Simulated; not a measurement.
# Si7Ge: other elements on the same sites, part 2 of 3

Aim: put other elements on the sites of Si7Ge (Ge → C, Si → Sn), relax each crystal within the symmetry of the start, and see how size, gap and stability follow.

DFT r2SCAN, scalar-relativistic, plane waves, PAW. The steps go on from the part before.

### 4 Coarse relaxation (Sn7C)

input.yaml reads:

```yaml
crystal:
  lattice:
    - [6.0661151106, 0.0, 0.0]
    - [0.0, 6.0661151106, 0.0]
    - [0.0, 0.0, 6.0661151106]
  atoms:
    - { symbol: Sn, position: [0.2524307582, 0.2524307582, 0.2524307582] }
    - { symbol: Sn, position: [0.0, 0.5, 0.5] }
    - { symbol: Sn, position: [0.5, 0.5, 0.0] }
    - { symbol: Sn, position: [0.5, 0.0, 0.5] }
    - { symbol: Sn, position: [0.7475692418, 0.2524307582, 0.7475692418] }
    - { symbol: Sn, position: [0.7475692418, 0.7475692418, 0.2524307582] }
    - { symbol: Sn, position: [0.2524307582, 0.7475692418, 0.7475692418] }
    - { symbol: C, position: [0.0, 0.0, 0.0] }
basis:
  ecutwfc: 500
kpoints:
  mp_grid: { grid: [4, 4, 4] }
hamiltonian:
  xc: r2scan
scf:
  occupations: { method: gaussian, width: 0.1 }
output:
  forces: true
  stress: true
  eigenvalues: true
relax:
  adjacent_minimum: "off"
  f_tol: 0.05
  max_steps: 60
  cell: { stress_tol: 0.5 }
```

On the command line:

```console
dft run input.yaml --threads 2 --pin off --max-ram 5120MiB --backend cpu --events-out ev --progress --plain --runs-dir out
```

Output:

```text
Warning: RAYON_NUM_THREADS=2 ignored (pool sized by the plan → 2); use --threads N
Engine: dft, x86_64-unknown-linux-gnu
Pseudopotentials: kind: paw
Pseudopotential: Sn, paw, valence charge 14, recommended cutoff 500 eV (meta_gga), Sn.paw
Pseudopotential: C, paw, valence charge 4, recommended cutoff 500 eV (meta_gga), C.paw
Functional definition: r2SCAN
  parameter k0 = 0.174
  parameter k1 = 0.065
  parameter a1 = 4.9479
  exchange = r2scan_x(k0 = k0, k1 = k1, a1 = a1)
  correlation = r2scan_c
Crystal: 8 atoms, lattice volume = 223.219 Å³
Basis set: ecut = 500 eV, 5695 PW (Γ), exchange–correlation on 180×180×180 points (64 copies of the dense FFT grid, shifted against one another)
Bands: 62, of which v1, the nominal top of the filled ones, is band 51 counted from 1 (50 counted from 0)
Symmetry: 24 space group operations
Space group: P-43m (ITA 215), of the structure as read, at distance tolerance 6.1e-5 Å
k-points: 10 of 64 (time reversal used)
Non-local potential: Sn, projectors of the file, l = 0: 2, l = 1: 2, l = 2: 2, l = 3: 2
Non-local potential: C, projectors of the file, l = 0: 2, l = 1: 2, l = 2: 1
PAW form: soft (Blöchl's): semilocal exchange-correlation on the pseudo side does not see the compensation charge
PAW frozen core: Sn, regenerated for the run's functional (the file was generated under x = pbe(κ = 0.804, μ = 0.2195149727645171), c = pbe(β = 0.06672455060314922))
PAW frozen core: C, regenerated for the run's functional (the file was generated under x = pbe(κ = 0.804, μ = 0.2195149727645171), c = pbe(β = 0.06672455060314922))
PAW one-centre angular grid: Sn, 590 points (default); XC on 249 of its mesh's 2787 points in the sphere
PAW one-centre angular grid: C, 302 points (default); XC on 239 of its mesh's 2573 points in the sphere
Initial density: superposition of atomic densities (neutral atoms: chi_scale 0, normalization atom), corrected by the library's trained network
Initial wavefunctions: pseudopotential atomic-orbital guess
Functional: x = r2scan, c = r2scan; τ floored in thin density (d = 2e-4 eV/Å³)
SCF iter   1: F=—  HF=-42515.573543 eV  |F-HF|=—  |Δ(HF+E_count)|=         —  Δρ=5.44e-3  dr2=4.90e-2  dr2_τ=3.90e-2  ethr=1.77e-3  ⟨swp⟩=7.8  Hψ=2643  notcnv=0  defer=1
preconditioner: auto → Resta (q_TF=auto, 2.394 Å⁻¹)  ε∞=2.5  [insulator: Δε(μ)=0.316 eV  Ē_g=20.196 eV  σ=0.100 eV  W_gap=0.67  n_scr=56 (ndim 8)  ℏωp=25.1 eV  f_vac=0.047  D(μ)=0.50/eV (n_scr^D=0)  ε∞_Penn≈2.5]
SCF iter   2: F=—  HF=-42515.635874 eV  |F-HF|=—  |Δ(HF+E_count)|=   6.23e-2  Δρ=2.64e-3  dr2=1.75e-2  dr2_τ=1.53e-3  ethr=4.80e-5  ⟨swp⟩=2.0  Hψ=988  notcnv=0  defer=29
SCF iter   3: F=—  HF=-42515.635187 eV  |F-HF|=—  |Δ(HF+E_count)|=   6.86e-4  Δρ=1.57e-3  dr2=3.83e-3  dr2_τ=3.71e-4  ethr=1.71e-5  ⟨swp⟩=2.0  Hψ=735  notcnv=0  defer=29
SCF iter   4: F=—  HF=-42515.635279 eV  |F-HF|=—  |Δ(HF+E_count)|=   9.12e-5  Δρ=3.18e-4  dr2=1.40e-4  dr2_τ=6.30e-6  ethr=3.76e-6  ⟨swp⟩=2.0  Hψ=654  notcnv=0  defer=29
SCF iter   5: F=—  HF=-42515.635343 eV  |F-HF|=—  |Δ(HF+E_count)|=   6.45e-5  Δρ=6.00e-5  dr2=6.83e-6  dr2_τ=1.13e-7  ethr=1.37e-7  ⟨swp⟩=2.0  Hψ=750  notcnv=0  defer=29
SCF iter   6: F=—  HF=-42515.635332 eV  |F-HF|=—  |Δ(HF+E_count)|=   1.15e-5  Δρ=1.05e-5  dr2=3.38e-7  dr2_τ=8.55e-9  ethr=6.69e-9  ⟨swp⟩=2.0  Hψ=751  notcnv=0  defer=29
SCF iter   7: F=-42515.635332 eV  HF=-42515.635332 eV  |F-HF|=1.05e-8  |Δ(HF+E_count)|=   1.28e-7  Δρ=2.57e-6  dr2=1.53e-8  dr2_τ=3.32e-10  ethr=9.80e-11  ⟨swp⟩=11.5  Hψ=3207  notcnv=0
SCF 1 converged in 7 iterations: F = -42515.635332 eV  dr2 = 1.53e-8
relax step   1: F+E_penalty+E_count = -42515.63533185 eV  Δ(F+E_penalty+E_count) = +0.000e0 eV  max|allowed force component| = 1.943e0 eV/Å  Δτ_max = 0.0000 Å  P = +8.970 GPa  Ω = 223.219 Å³  (7 SCF iters, dr2 threshold 1.00e-7 eV, accepted)
Crystal: 8 atoms, lattice volume = 235.045 Å³
Basis set: ecut = 500 eV, 6031 PW (Γ), exchange–correlation on 180×180×180 points (64 copies of the dense FFT grid, shifted against one another)
Initial density: handed on by an earlier stage of this run
Initial wavefunctions: those handed on with the density
iter 1 solved again at ethr=1.83e-4 eV; its pass at ethr=3.10e-3 eV (dr2=1.87e-1 eV) is discarded
SCF iter   1: F=—  HF=-42516.463979 eV  |F-HF|=—  |Δ(HF+E_count)|=         —  Δρ=1.07e-2  dr2=1.88e-1  dr2_τ=1.75e0  ethr=1.83e-4  ⟨swp⟩=1.6  Hψ=3371  notcnv=0
preconditioner: auto → LDOS  [insulator: Δε(μ)=0.115 eV  Ē_g=19.879 eV  σ=0.100 eV  W_gap=0.54  n_scr=56 (ndim 8)  ℏωp=24.5 eV  f_vac=0.062  D(μ)=1.99/eV (n_scr^D=6)  ε∞_Penn≈2.5  β→1.0]
SCF iter   2: F=—  HF=-42518.094404 eV  |F-HF|=—  |Δ(HF+E_count)|=    1.63e0  Δρ=7.09e-3  dr2=1.89e-1  dr2_τ=3.65e-3  ethr=1.83e-4  ⟨swp⟩=3.3  Hψ=1562  notcnv=0  defer=1
preconditioner: auto → Resta (q_TF=auto, 2.374 Å⁻¹)  ε∞=2.5  [insulator: Δε(μ)=0.184 eV  Ē_g=19.778 eV  σ=0.100 eV  W_gap=0.74  n_scr=56 (ndim 8)  ℏωp=24.5 eV  f_vac=0.047  D(μ)=1.20/eV (n_scr^D=0)  ε∞_Penn≈2.5  β→0.5]
SCF iter   3: F=—  HF=-42518.032063 eV  |F-HF|=—  |Δ(HF+E_count)|=   6.23e-2  Δρ=3.21e-3  dr2=3.38e-2  dr2_τ=8.43e-4  ethr=1.83e-4  ⟨swp⟩=2.0  Hψ=1247  notcnv=0  defer=21
SCF iter   4: F=—  HF=-42518.035763 eV  |F-HF|=—  |Δ(HF+E_count)|=   3.70e-3  Δρ=2.54e-3  dr2=2.78e-2  dr2_τ=1.59e-3  ethr=3.31e-5  ⟨swp⟩=3.0  Hψ=1122  notcnv=0  defer=21
SCF iter   5: F=—  HF=-42518.033472 eV  |F-HF|=—  |Δ(HF+E_count)|=   2.29e-3  Δρ=8.22e-4  dr2=2.65e-3  dr2_τ=4.68e-5  ethr=2.73e-5  ⟨swp⟩=2.0  Hψ=746  notcnv=0  defer=21
SCF iter   6: F=—  HF=-42518.032838 eV  |F-HF|=—  |Δ(HF+E_count)|=   6.33e-4  Δρ=1.28e-4  dr2=4.28e-5  dr2_τ=6.95e-7  ethr=2.59e-6  ⟨swp⟩=2.0  Hψ=1025  notcnv=0  defer=21
SCF iter   7: F=—  HF=-42518.032816 eV  |F-HF|=—  |Δ(HF+E_count)|=   2.25e-5  Δρ=2.85e-5  dr2=2.76e-6  dr2_τ=3.34e-8  ethr=4.20e-8  ⟨swp⟩=3.0  Hψ=1125  notcnv=0  defer=27
SCF iter   8: F=-42518.032817 eV  HF=-42518.032817 eV  |F-HF|=5.37e-8  |Δ(HF+E_count)|=   9.91e-7  Δρ=7.54e-6  dr2=1.81e-7  dr2_τ=4.68e-9  ethr=7.84e-10  ⟨swp⟩=10.9  Hψ=2988  notcnv=0
SCF 2 converged in 8 iterations: F = -42518.032817 eV  dr2 = 1.81e-7
relax step   2: F+E_penalty+E_count = -42518.03281677 eV  Δ(F+E_penalty+E_count) = -2.397e0 eV  max|allowed force component| = 9.514e-1 eV/Å  Δτ_max = 0.1994 Å  P = +1.776 GPa  Ω = 235.045 Å³  energy of the carried Pulay correction = -4.280e-4 eV  (8 SCF iters, dr2 threshold 8.00e-7 eV, accepted)
Crystal: 8 atoms, lattice volume = 230.833 Å³
Basis set: ecut = 500 eV, 5887 PW (Γ), exchange–correlation on 180×180×180 points (64 copies of the dense FFT grid, shifted against one another)
iter 1 solved again at ethr=4.33e-4 eV; its pass at ethr=3.10e-3 eV (dr2=4.42e-1 eV) is discarded
SCF iter   1: F=—  HF=-42517.396243 eV  |F-HF|=—  |Δ(HF+E_count)|=         —  Δρ=1.38e-2  dr2=4.44e-1  dr2_τ=1.64e0  ethr=4.33e-4  ⟨swp⟩=1.6  Hψ=3295  notcnv=0
preconditioner: auto → LDOS  [metal: Δε(μ)=0.065 eV  Ē_g=19.841 eV  σ=0.100 eV  W_gap=0.35  n_scr=56 (ndim 8)  ℏωp=24.7 eV  f_vac=0.042  D(μ)=4.37/eV (n_scr^D=26)  β→1.0]
SCF iter   2: F=—  HF=-42518.699586 eV  |F-HF|=—  |Δ(HF+E_count)|=    1.30e0  Δρ=5.68e-3  dr2=1.00e-1  dr2_τ=5.72e-3  ethr=4.33e-4  ⟨swp⟩=3.3  Hψ=1386  notcnv=0
SCF iter   3: F=—  HF=-42518.678891 eV  |F-HF|=—  |Δ(HF+E_count)|=   2.07e-2  Δρ=2.84e-3  dr2=2.93e-2  dr2_τ=1.47e-3  ethr=9.80e-5  ⟨swp⟩=2.0  Hψ=1276  notcnv=0  defer=23
SCF iter   4: F=—  HF=-42518.671208 eV  |F-HF|=—  |Δ(HF+E_count)|=   7.68e-3  Δρ=8.24e-4  dr2=1.82e-3  dr2_τ=5.00e-5  ethr=2.87e-5  ⟨swp⟩=2.1  Hψ=1124  notcnv=0  defer=23
SCF iter   5: F=—  HF=-42518.671154 eV  |F-HF|=—  |Δ(HF+E_count)|=   5.40e-5  Δρ=2.91e-4  dr2=2.62e-4  dr2_τ=3.22e-6  ethr=1.78e-6  ⟨swp⟩=3.0  Hψ=1113  notcnv=0  defer=23
SCF iter   6: F=—  HF=-42518.671096 eV  |F-HF|=—  |Δ(HF+E_count)|=   5.78e-5  Δρ=7.56e-5  dr2=1.38e-5  dr2_τ=1.28e-7  ethr=2.57e-7  ⟨swp⟩=2.0  Hψ=1106  notcnv=0  defer=23
SCF iter   7: F=-42518.671092 eV  HF=-42518.671092 eV  |F-HF|=1.25e-7  |Δ(HF+E_count)|=   3.69e-6  Δρ=1.08e-5  dr2=3.03e-7  dr2_τ=9.96e-9  ethr=7.84e-10  ⟨swp⟩=9.8  Hψ=3305  notcnv=0
SCF 3 converged in 7 iterations: F = -42518.671092 eV  dr2 = 3.03e-7
relax step   3: F+E_penalty+E_count = -42518.67109232 eV  Δ(F+E_penalty+E_count) = -6.383e-1 eV  max|allowed force component| = 4.820e-2 eV/Å  Δτ_max = 0.1970 Å  P = +1.716 GPa  Ω = 230.833 Å³  energy of the carried Pulay correction = -2.781e-4 eV  (7 SCF iters, dr2 threshold 8.00e-7 eV, accepted)
[... 10 lines left out ...]
relax step   4: F+E_penalty+E_count = -42518.70577750 eV  Δ(F+E_penalty+E_count) = -3.469e-2 eV  max|allowed force component| = 5.440e-2 eV/Å  Δτ_max = 0.0162 Å  P = +0.318 GPa  Ω = 236.509 Å³  energy of the carried Pulay correction = -4.794e-4 eV  (6 SCF iters, dr2 threshold 8.00e-7 eV, accepted)
[... 10 lines left out ...]
relax step   5: F+E_penalty+E_count = -42518.70915474 eV  Δ(F+E_penalty+E_count) = -3.377e-3 eV  max|allowed force component| = 5.301e-3 eV/Å  Δτ_max = 0.0094 Å  P = -0.012 GPa  Ω = 238.065 Å³  energy of the carried Pulay correction = -5.337e-4 eV  (6 SCF iters, dr2 threshold 1.85e-7 eV, accepted)
Basis set: ecut = 500 eV, 6031 PW (Γ), exchange–correlation on 192×192×192 points (64 copies of the dense FFT grid, shifted against one another)
Initial wavefunctions: pseudopotential atomic-orbital guess (no wavefunctions were taken with the density)
iter 1 solved again at ethr=4.19e-8 eV; its pass at ethr=3.10e-3 eV (dr2=4.27e-5 eV) is discarded
SCF iter   1: F=—  HF=-42518.709885 eV  |F-HF|=—  |Δ(HF+E_count)|=         —  Δρ=2.51e-5  dr2=2.03e-7  dr2_τ=9.14e-7  ethr=4.19e-8  ⟨swp⟩=4.0  Hψ=4472  notcnv=0
preconditioner: auto → LDOS  [metal: Δε(μ)=0.090 eV  Ē_g=19.717 eV  σ=0.100 eV  W_gap=0.42  n_scr=56 (ndim 8)  ℏωp=24.3 eV  f_vac=0.043  D(μ)=4.03/eV (n_scr^D=18)  β→1.0]
SCF iter   2: F=—  HF=-42518.709858 eV  |F-HF|=—  |Δ(HF+E_count)|=   2.72e-5  Δρ=4.70e-6  dr2=3.86e-8  dr2_τ=1.51e-9  ethr=1.99e-10  ⟨swp⟩=2.1  Hψ=1132  notcnv=0
SCF iter   3: F=-42518.709858 eV  HF=-42518.709858 eV  |F-HF|=8.13e-9  |Δ(HF+E_count)|=   1.79e-8  Δρ=1.74e-6  dr2=7.89e-9  dr2_τ=1.57e-10  ethr=7.84e-12  ⟨swp⟩=9.5  Hψ=2979  notcnv=0
SCF 6 converged in 3 iterations: F = -42518.709858 eV  dr2 = 7.89e-9
relax step   6: F+E_penalty+E_count = -42518.70985820 eV  Δ(F+E_penalty+E_count) = -7.035e-4 eV  max|allowed force component| = 5.339e-3 eV/Å  Δτ_max = 0.0000 Å  P = -0.008 GPa  Ω = 238.065 Å³  stress off target by 7.61e-3 GPa  SCF on the basis re-selected at this cell (its energy is not comparable with the rows above)  (3 SCF iters)
basis re-selected at this cell: Δ(F+E_penalty+E_count) = -7.035e-4 eV, ΔP = +0.004 GPa vs the last step (what re-selecting the basis moved, of the pressure what is left beyond the Pulay correction that the steps carried, after the strain that the cell walked since its last selection, with what the two solves' SCF thresholds leave and, on support functions, any second-order correction that the steps lacked; it is no measure of the basis error at this ecutwfc). The dense FFT grid was sized anew with the basis: this SCF ran on 48×48×48 points, the steps before it on 45×45×45, so part of this shift can come from that change (see relax.cell in the input reference). This SCF's stress stands 7.61e-3 GPa from its target on what of the cell is left free (relax.cell.stress_tol is 5.00e-1 GPa) and its largest allowed force component is 5.34e-3 eV/Å (relax.f_tol is 5.00e-2 eV/Å): within both
SCF converged after 3 iterations
Free energy (F): -42518.709858 eV
Harris-Foulkes:  -42518.709858 eV  (|F-HF|=8.13e-9)
Internal energy: -42518.689695 eV  (E = F + TS)
E sigma→0 (E₀):  -42518.699777 eV
Entropy (-TS):   -0.020163 eV (-2.520 meV/atom)
Fermi energy:    8.094924 eV
--- Per-component energies (eV) ---
  E_band       = -883.156313
  E_kinetic    = 1389.505300
  E_local      = -7719.356469  (includes V_loc(G=0)·N_el)
  E_nonlocal   = -200.246819
  E_hartree    = 4479.532932
  E_xc         = -2663.127175
  E_vxc        = -788.220314  (∫ρ·V_xc dr)
  E_paw        = -29227.785249  (= ΣΔE_a)
  E_vpaw       = -2573.548708  (= ΣTr[D̂ρ^β])
  E_aug_tail   = 0.000000  (compensation charges beyond the density's cutoff)
  E_vtau       = 49.637948  (kinetic-family band-sum trace: ∫τ·v_τ [+ j·A + Jᵃ·Aᵃ] dr)
  E_ewald      = -8582.334680
  E_core_change = 5.122465  (= ΣΔE_core)
  E_smearing   = -0.020163  (= −TS)
  E_closure    = 0.000000  (closes the sum)
  Σ components = -42518.709858   (vs F -42518.709858, Δ=0.00e0)
--- Forces (eV/Å), atoms counted from 1 ---
  atom   1  Sn    -0.00533947    -0.00533947    -0.00533947
  atom   2  Sn     0.00000000    -0.00000000    -0.00000000
  atom   3  Sn    -0.00000000     0.00000000    -0.00000000
  atom   4  Sn    -0.00000000    -0.00000000    -0.00000000
  atom   5  Sn     0.00533947    -0.00533947     0.00533947
  atom   6  Sn     0.00533947     0.00533947    -0.00533947
  atom   7  Sn    -0.00533947     0.00533947     0.00533947
  atom   8  C     -0.00000000    -0.00000000     0.00000000
  max |Σ_I F_I| component: 4.45e-17 eV/Å
--- Stress (GPa, compression-positive) ---
       -0.007610      -0.000000      -0.000000
       -0.000000      -0.007610       0.000000
       -0.000000       0.000000      -0.007610
  P = ⅓ Tr σ = -0.0076 GPa (-0.076 kbar)
--- Band table (eV; the first three rows and the last of 10) ---
  k-point 0: bands = ["-14.2858", "-14.2858", "-14.2858", "-14.2361", "-14.2361", "-14.2361", "-14.2179", "-14.1990", "-14.1990", "-14.1378", "-14.1378", "-14.1378", "-14.1082", "-14.1082", "-14.0870", "-14.0870", "-14.0870", "-14.0728", "-14.0728", "-14.0728", "-13.8769", "-13.8769", "-13.8729", "-13.8729", "-13.8729", "-13.8533", "-13.8303", "-13.7822", "-13.7822", "-13.7471", "-13.7471", "-13.7471", "-13.7260", "-13.7260", "-13.7260", "-4.3157", "-1.5701", "0.3831", "0.3831", "0.3831", "0.6022", "0.6022", "4.8887", "4.8887", "4.8887", "5.7543", "5.7543", "5.7543", "7.0664", "8.4385", "8.4385", "8.4385", "8.6872", "8.6872", "9.1486", "9.1486", "9.1486", "10.4604", "11.1117", "11.1117", "11.1117", "13.7722"]
  k-point 1: bands = ["-14.2855", "-14.2855", "-14.2853", "-14.2506", "-14.2451", "-14.2451", "-14.2051", "-14.1977", "-14.1809", "-14.1396", "-14.1219", "-14.1219", "-14.1171", "-14.1075", "-14.1030", "-14.0849", "-14.0849", "-14.0787", "-14.0757", "-14.0757", "-13.8804", "-13.8804", "-13.8730", "-13.8725", "-13.8516", "-13.8433", "-13.8306", "-13.7927", "-13.7917", "-13.7504", "-13.7504", "-13.7497", "-13.7292", "-13.7218", "-13.7218", "-4.2185", "-1.7681", "-0.4466", "0.4312", "0.4312", "0.6702", "2.0219", "4.5318", "4.6785", "4.6785", "5.1637", "5.7945", "5.7945", "6.1915", "7.8212", "7.8212", "8.7859", "9.0881", "9.3761", "9.9435", "9.9526", "9.9526", "10.5151", "11.5248", "11.9981", "11.9981", "13.3865"]
  k-point 2: bands = ["-14.2850", "-14.2849", "-14.2849", "-14.2604", "-14.2532", "-14.2532", "-14.1971", "-14.1787", "-14.1616", "-14.1544", "-14.1294", "-14.1207", "-14.1147", "-14.1009", "-14.1009", "-14.0890", "-14.0890", "-14.0786", "-14.0786", "-14.0758", "-13.8878", "-13.8878", "-13.8700", "-13.8497", "-13.8456", "-13.8348", "-13.8178", "-13.8171", "-13.8013", "-13.7533", "-13.7533", "-13.7525", "-13.7330", "-13.7182", "-13.7182", "-4.1028", "-2.0275", "-0.6598", "0.4822", "0.4822", "0.7442", "3.5467", "3.7034", "4.4419", "4.4419", "4.7328", "5.2826", "6.0271", "6.0271", "7.2092", "7.2092", "9.0744", "9.2317", "10.0926", "10.5899", "11.0107", "11.0107", "11.5697", "12.2536", "12.6791", "12.7929", "13.1294"]
  k-point 9: bands = ["-14.3047", "-14.3047", "-14.2386", "-14.2386", "-14.2386", "-14.2070", "-14.2014", "-14.2014", "-14.2014", "-14.1399", "-14.1399", "-14.1399", "-14.1306", "-14.1306", "-14.1306", "-14.0750", "-14.0750", "-14.0694", "-14.0694", "-14.0694", "-13.8623", "-13.8611", "-13.8611", "-13.8611", "-13.8259", "-13.8259", "-13.8259", "-13.8136", "-13.8136", "-13.8136", "-13.7427", "-13.7427", "-13.7427", "-13.7171", "-13.7171", "-3.8985", "-1.0711", "-1.0711", "-1.0711", "1.2636", "1.2636", "1.2636", "1.7354", "5.8371", "5.8371", "5.8371", "6.9343", "7.3288", "7.3288", "7.3288", "7.9306", "7.9306", "8.8367", "8.8367", "8.8367", "11.1645", "11.1645", "12.1768", "12.1768", "12.1768", "12.2931", "12.2931"]
--- Relaxed structure (5 steps of the walk, 5 accepted, 1 SCFs on fresh bases) ---
  F+E_penalty+E_count = -42518.70985820 eV   max|allowed force component| = 5.339e-3 eV/Å   (the final SCF, on the basis selected at the relaxed cell)
  cell:  # Å, volume = 238.0649 Å³
    - [6.197717653468037, -1.2518544638517033e-33, -2.8246943543517433e-33]
    - [-1.2518544638517033e-33, 6.197717653468037, 6.821030860533485e-34]
    - [-2.6962996052169653e-33, 6.821025055623112e-34, 6.197717653468037]
  atoms:
    - { symbol: Sn, position: [0.2153540548687914, 0.2153540548687914, 0.21535405486879136] }
    - { symbol: Sn, position: [1.1081315383652925e-18, 0.5, 0.5] }
    - { symbol: Sn, position: [0.5, 0.5, 1.1796238956791828e-18] }
    - { symbol: Sn, position: [0.5, -6.434312158250085e-19, 0.5] }
    - { symbol: Sn, position: [0.7846459451312086, 0.21535405486879136, 0.7846459451312086] }
    - { symbol: Sn, position: [0.7846459451312086, 0.7846459451312086, 0.21535405486879136] }
    - { symbol: Sn, position: [0.21535405486879136, 0.7846459451312086, 0.7846459451312086] }
    - { symbol: C, position: [1.1081315383652942e-18, -6.434312158250088e-19, 1.1796238956791828e-18] }
```

Run time: 50 s. Hardware: 2 threads of Oxide Virtual Turin-like (Zen 5), shared host; peak memory 0.96 GiB.

Relaxation path:

```csv
step,E - E(step 1) (eV/cell),largest force component (eV/Å),pressure (GPa),volume (Å³)
1,0.0000,1.9434,8.97,223.22
2,-2.3975,0.9514,1.78,235.05
3,-3.0358,0.0482,1.72,230.83
4,-3.0704,0.0544,0.32,236.51
5,-3.0738,0.0053,-0.01,238.06
6,-3.0745,0.0053,-0.01,238.06
```

Step 1 is the start. Step 6 repeats the geometry before it on a plane-wave basis chosen anew for that cell, so its energy need not be comparable with the rows above.

|  | before | after | change |
| --- | --- | --- | --- |
| a (Å) | 6.066 | 6.198 | +2.2 % |
| b (Å) | 6.066 | 6.198 | +2.2 % |
| c (Å) | 6.066 | 6.198 | +2.2 % |
| volume (Å³/atom) | 27.90 | 29.76 | +6.7 % |
| shortest distance (Å) | 2.618 | 2.312 | -11.7 % |
| space group (0.01 Å) | P-43m | P-43m | same |

The run keeps the 24 symmetry operations of the start, so it could not have lowered the symmetry.

(Part 2 of 3 ends here.)
